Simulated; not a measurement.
# Na2H2Pd: trial inputs, part 2 of 2

Aim: change settings of a sound input for Na2H2Pd at random, sound and unsound, see how each run ends, and step back from each failure until it runs.

DFT PBE, scalar-relativistic, plane waves, PAW for the reference; the trials change it, as their inputs show.

These settings were drawn at random to show what each does; none of the numbers is a converged property of the crystal.

The input of step 2, to which the differences refer:

```yaml
crystal:
  lattice:
    - [-1.762890262, 1.762890262, 5.6268466926]
    - [1.762890262, -1.762890262, 5.6268466926]
    - [1.762890262, 1.762890262, -5.6268466926]
  atoms:
    - { symbol: Na, position: [0.64034915, 0.64034915, 0.0] }
    - { symbol: Na, position: [0.35965085, 0.35965085, 0.0] }
    - { symbol: H, position: [0.85014349, 0.85014349, 0.0] }
    - { symbol: H, position: [0.14985651, 0.14985651, 0.0] }
    - { symbol: Pd, position: [0.0, 0.0, 0.0] }
basis:
  ecutwfc: 420
kpoints:
  mp_grid: { grid: [6, 6, 6] }
hamiltonian:
  xc: pbe
scf:
  occupations: { method: gaussian, width: 0.1 }
output:
  forces: true
  stress: true
  eigenvalues: true
```

## 6. Trial 4

Edit input.yaml of step 2 so:

```diff
@@ -13,8 +13,13 @@
   ecutwfc: 420
+  ecutrho_ratio: 1
+  xc_grid: 3
 kpoints:
-  mp_grid: { grid: [6, 6, 6] }
+  mp_grid: { grid: [2, 2, 2] }
 hamiltonian:
-  xc: pbe
+  xc: pw92
 scf:
   occupations: { method: gaussian, width: 0.1 }
+  n_extra_bands: 5
+  convergence: { dr2_threshold: "1e-4 eV" }
+  max_iter: 57
 output:
```

The run is started by

```sh
$ dft run input.yaml --threads 1 --pin off --max-ram 1331MiB --backend cpu --events-out ev --progress --plain --runs-dir out
```

What it wrote (excerpt; [...] marks lines left out):

```text
Warning: basis.ecutrho_ratio = 1 (ecutrho = 420 eV) is below the records' recommended 1680 eV
Warning: scf.convergence.dr2_threshold = 1e-4 eV is looser than this run's default, which is 1e-7 eV or tighter. The error in the forces grows as the threshold's square root, so leave the key out unless less accurate forces are enough
Warning: output.stress: scf.convergence.dr2_threshold = 1e-4 eV is looser than the 5e-10 eV advised for a printed stress (1e-10 eV for each atom of the cell: 5). What an SCF threshold leaves in a stress goes as its square root, and in the free energy as the threshold itself, and one [...]
settings of this run that can trade accuracy for cost: basis.ecutrho_ratio < 4. Do not mix this run's numbers with those of runs without the same settings; the input reference describes each key
Warning: RAYON_NUM_THREADS=1 ignored (pool sized by the plan → 1); use --threads N
[...]
scf.n_extra_bands = 5 over 19 filled bands (N_el = 38.0): the run solves 24 bands
[...]
Pseudopotentials: kind: paw
Pseudopotential: Na, paw, valence charge 9, recommended cutoff 420 eV (normal), Na.paw
Pseudopotential: H, paw, valence charge 1, recommended cutoff 420 eV (normal), H.paw
[...]
Symmetry: 16 space group operations
Space group: I4/mmm (ITA 139), of the structure as read, at distance tolerance 4.1e-5 Å
k-points: 4 of 8
[...]
SCF iter   1: F=—  HF=-9809.429315 eV  |F-HF|=—  |Δ(HF+E_count)|=         —  Δρ=1.33e-2  dr2=4.86e-2  ethr=1.77e-3  ⟨swp⟩=4.8  Hψ=389  notcnv=0
[...]
SCF iter   7: F=-9809.406565 eV  HF=-9809.406590 eV  |F-HF|=2.50e-5  |Δ(HF+E_count)|=   4.76e-5  Δρ=2.51e-4  dr2=6.87e-5  ethr=2.63e-7  ⟨swp⟩=5.8  Hψ=370  notcnv=0
[...]
SCF converged after 7 iterations
Free energy (F): -9809.406565 eV
[...]
E sigma→0 (E₀):  -9809.392460 eV
Entropy (-TS):   -0.028209 eV (-5.642 meV/atom)
Fermi energy:    6.032872 eV
[...]
--- Forces (eV/Å), atoms counted from 1 ---
  atom   1  Na    -0.00000000    -0.00000000     0.13848497
  atom   2  Na     0.00000000     0.00000000    -0.13848497
  atom   3  H      0.00000000     0.00000000     0.08953044
  atom   4  H     -0.00000000     0.00000000    -0.08953044
  atom   5  Pd    -0.00000000    -0.00000000     0.00000000
[...]
--- Stress (GPa, compression-positive) ---
        2.430270       0.000000      -0.000000
        0.000000       2.430270      -0.000000
       -0.000000      -0.000000      -0.349249
  P = ⅓ Tr σ = 1.5038 GPa (15.038 kbar)
--- Band table (eV) ---
[... band rows left out ...]
[...]
settings of this run that can trade accuracy for cost: basis.ecutrho_ratio < 4. Do not mix this run's numbers with those of runs without the same settings; the input reference describes each key
```

It took 1.7 s on 1 thread of an x86-64 CPU, shared host; peak memory 0.29 GiB.

The run converges in 7 SCF iterations on 4 irreducible k-points: pressure 1.50 GPa, largest force 0.138 eV/Å, no gap on the mesh. It warns that the density cutoff lies under the recommended one; that the SCF threshold is loose for the forces; that the typed SCF threshold is loose for the stress.

## 7. Trial 5

input.yaml is that of step 2.

The run is started by

```sh
$ dft run input.yaml --threads 1 --pin off --max-ram 1331MiB --backend cpu --events-out ev --progress --plain --runs-dir out
```

What it wrote (excerpt; [...] marks lines left out):

```text
[...]
SCF converged after 6 iterations
Free energy (F): -9978.726136 eV
[...]
E sigma→0 (E₀):  -9978.724560 eV
Entropy (-TS):   -0.003151 eV (-0.630 meV/atom)
Fermi energy:    6.479510 eV
[...]
--- Forces (eV/Å), atoms counted from 1 ---
  atom   1  Na    -0.00000000    -0.00000000     0.05922014
  atom   2  Na     0.00000000    -0.00000000    -0.05922014
  atom   3  H      0.00000000    -0.00000000    -0.05573499
  atom   4  H     -0.00000000     0.00000000     0.05573499
  atom   5  Pd     0.00000000     0.00000000     0.00000000
[...]
--- Stress (GPa, compression-positive) ---
        1.720523       0.000000       0.000000
        0.000000       1.720523      -0.000000
        0.000000      -0.000000       1.604873
  P = ⅓ Tr σ = 1.6820 GPa (16.820 kbar)
--- Band table (eV; the first three rows and the last of 30) ---
  k-point 0: bands = ["-77.3029", "-45.5277", "-45.5217", "-43.3220", "-42.9261", "-42.9261", "-17.5175", "-17.4327", "-17.4301", "-17.4301", "-17.4213", "-17.4213", "-0.3751", "3.0341", "3.0419", "3.9662", "4.4787", "4.4787", "4.9930", "7.6224", "13.4493", "14.4994", "14.4994", "14.6998"]
[...]
```

It took 4.7 s on 1 thread of an x86-64 CPU, shared host; peak memory 0.36 GiB.

The run converges in 6 SCF iterations on 30 irreducible k-points: the reference's energy to 0.01 meV per atom, pressure 1.68 GPa, largest force 0.059 eV/Å, no gap on the mesh.

## 8. Trial 6

Edit input.yaml of step 2 so:

```diff
@@ -16,5 +16,8 @@
 hamiltonian:
-  xc: pbe
+  xc: lda
+  hubbard: { sites: [{ species: Pd, l: d, u_eff: 9.5 }] }
 scf:
   occupations: { method: gaussian, width: 0.1 }
+  n_extra_bands: -2
+  max_iter: 85
 output:
@@ -23 +26,3 @@
   eigenvalues: true
+magnetization:
+  magnetic_field: [0, 0, 5]
```

The run is started by

```sh
$ dft run input.yaml --threads 1 --pin off --max-ram 1331MiB --backend cpu --events-out ev --progress --plain --runs-dir out
```

What it wrote:

```text
Error: YAML parse error: error: line 21 column 18: invalid u64
  --> <input>:21:18
   |
19 | scf:
20 |   occupations: { method: gaussian, width: 0.1 }
21 |   n_extra_bands: -2
   |                  ^ invalid u64
22 |   max_iter: 85
23 | output:
   |
```

Run time: 0.02 s. Hardware: 1 thread, shared host; peak memory 0.05 GiB.

The program refuses the input.

## 9. Trial 6, with the band count set back

Edit input.yaml of step 8 so:

```diff
@@ -20,3 +20,2 @@
   occupations: { method: gaussian, width: 0.1 }
-  n_extra_bands: -2
   max_iter: 85
```

The run is started by

```sh
$ dft run input.yaml --threads 1 --pin off --max-ram 1331MiB --backend cpu --events-out ev --progress --plain --runs-dir out
```

What it wrote:

```text
Error: inconsistent input (magnetization.spin_polarized): false but per-atom `spin:`, `per_species`, `initial_magnetization`, `magnetic_field`, or `spin_locking` is set
```

Run time: 0.03 s. Hardware: 1 thread, shared host; peak memory 0.05 GiB.

The program refuses the input.

## 10. Trial 6, with the spin settings set back

Edit input.yaml of step 9 so:

```diff
@@ -25,3 +25 @@
   eigenvalues: true
-magnetization:
-  magnetic_field: [0, 0, 5]
```

The run is started by

```sh
$ dft run input.yaml --threads 1 --pin off --max-ram 1331MiB --backend cpu --events-out ev --progress --plain --runs-dir out
```

What it wrote (excerpt; [...] marks lines left out):

```text
[...]
SCF converged after 9 iterations
Free energy (F): -9809.087748 eV
[...]
E sigma→0 (E₀):  -9809.087746 eV
Entropy (-TS):   -0.000005 eV (-0.001 meV/atom)
Fermi energy:    5.806008 eV
[...]
--- Forces (eV/Å), atoms counted from 1 ---
  atom   1  Na    -0.00000000    -0.00000000    -0.10423893
  atom   2  Na     0.00000000     0.00000000     0.10423893
  atom   3  H     -0.00000000     0.00000000    -0.03627213
  atom   4  H      0.00000000     0.00000000     0.03627213
  atom   5  Pd     0.00000000     0.00000000    -0.00000000
[...]
--- Stress (GPa, compression-positive) ---
       -1.656780      -0.000000       0.000000
       -0.000000      -1.656780      -0.000000
        0.000000      -0.000000      -1.584709
  P = ⅓ Tr σ = -1.6328 GPa (-16.328 kbar)
--- Band table (eV; the first three rows and the last of 30) ---
  k-point 0: bands = ["-76.2347", "-45.3629", "-45.3564", "-42.2750", "-42.0166", "-42.0166", "-17.9528", "-17.8603", "-17.8565", "-17.8565", "-17.8430", "-17.8430", "-1.6796", "-0.2790", "0.3779", "0.3779", "0.8727", "0.9688", "2.8736", "7.2376", "13.0542", "14.1700", "14.1700", "14.2944"]
[...]
Occupation matrices written to <dir>
```

It took 8.9 s on 1 thread of an x86-64 CPU, shared host; peak memory 0.37 GiB.

The run converges in 9 SCF iterations on 30 irreducible k-points: pressure -1.63 GPa, largest force 0.104 eV/Å, gap between the k-points 0.52 eV. Under a U the state reached may not be the lowest.

## 11. The trials side by side

The summary covers parts 1 to 2.

| trial | keys drawn | first outcome | set back | last run, energy against the reference (per atom) | its CPU time |
| --- | --- | --- | --- | --- | --- |
| 1 | the wavefunction cutoff, the k-points, the occupations | converged | none | 16.6 meV | 3.1 s |
| 2 | the SCF limits, the k-points, the occupations, the outputs asked, the search for lower states, the functional | converged | none | n/a | 2.7 s |
| 3 | the SCF limits, the k-points, the occupations, the task, the grid and accuracy keys | converged | none | 206 meV | 2.3 s |
| 4 | the band count, the SCF limits, the k-points, the density cutoff, the functional, the grid and accuracy keys | converged | none | n/a | 1.6 s |
| 5 | the k-points | converged | none | 0.00 meV | 4.6 s |
| 6 | the Hubbard term, the band count, the spin settings, the functional | refused | the band count, the spin settings | n/a | 8.9 s |

Of the 6 drawn inputs in this table 5 converged at once. Energies (at zero smearing) are compared only where functional, U, dispersion, potentials, charge, fields and number of atoms are the reference's. The inputs are trials, many of them unsound on purpose. Their numbers show the effect of the settings and aren't properties of the material.
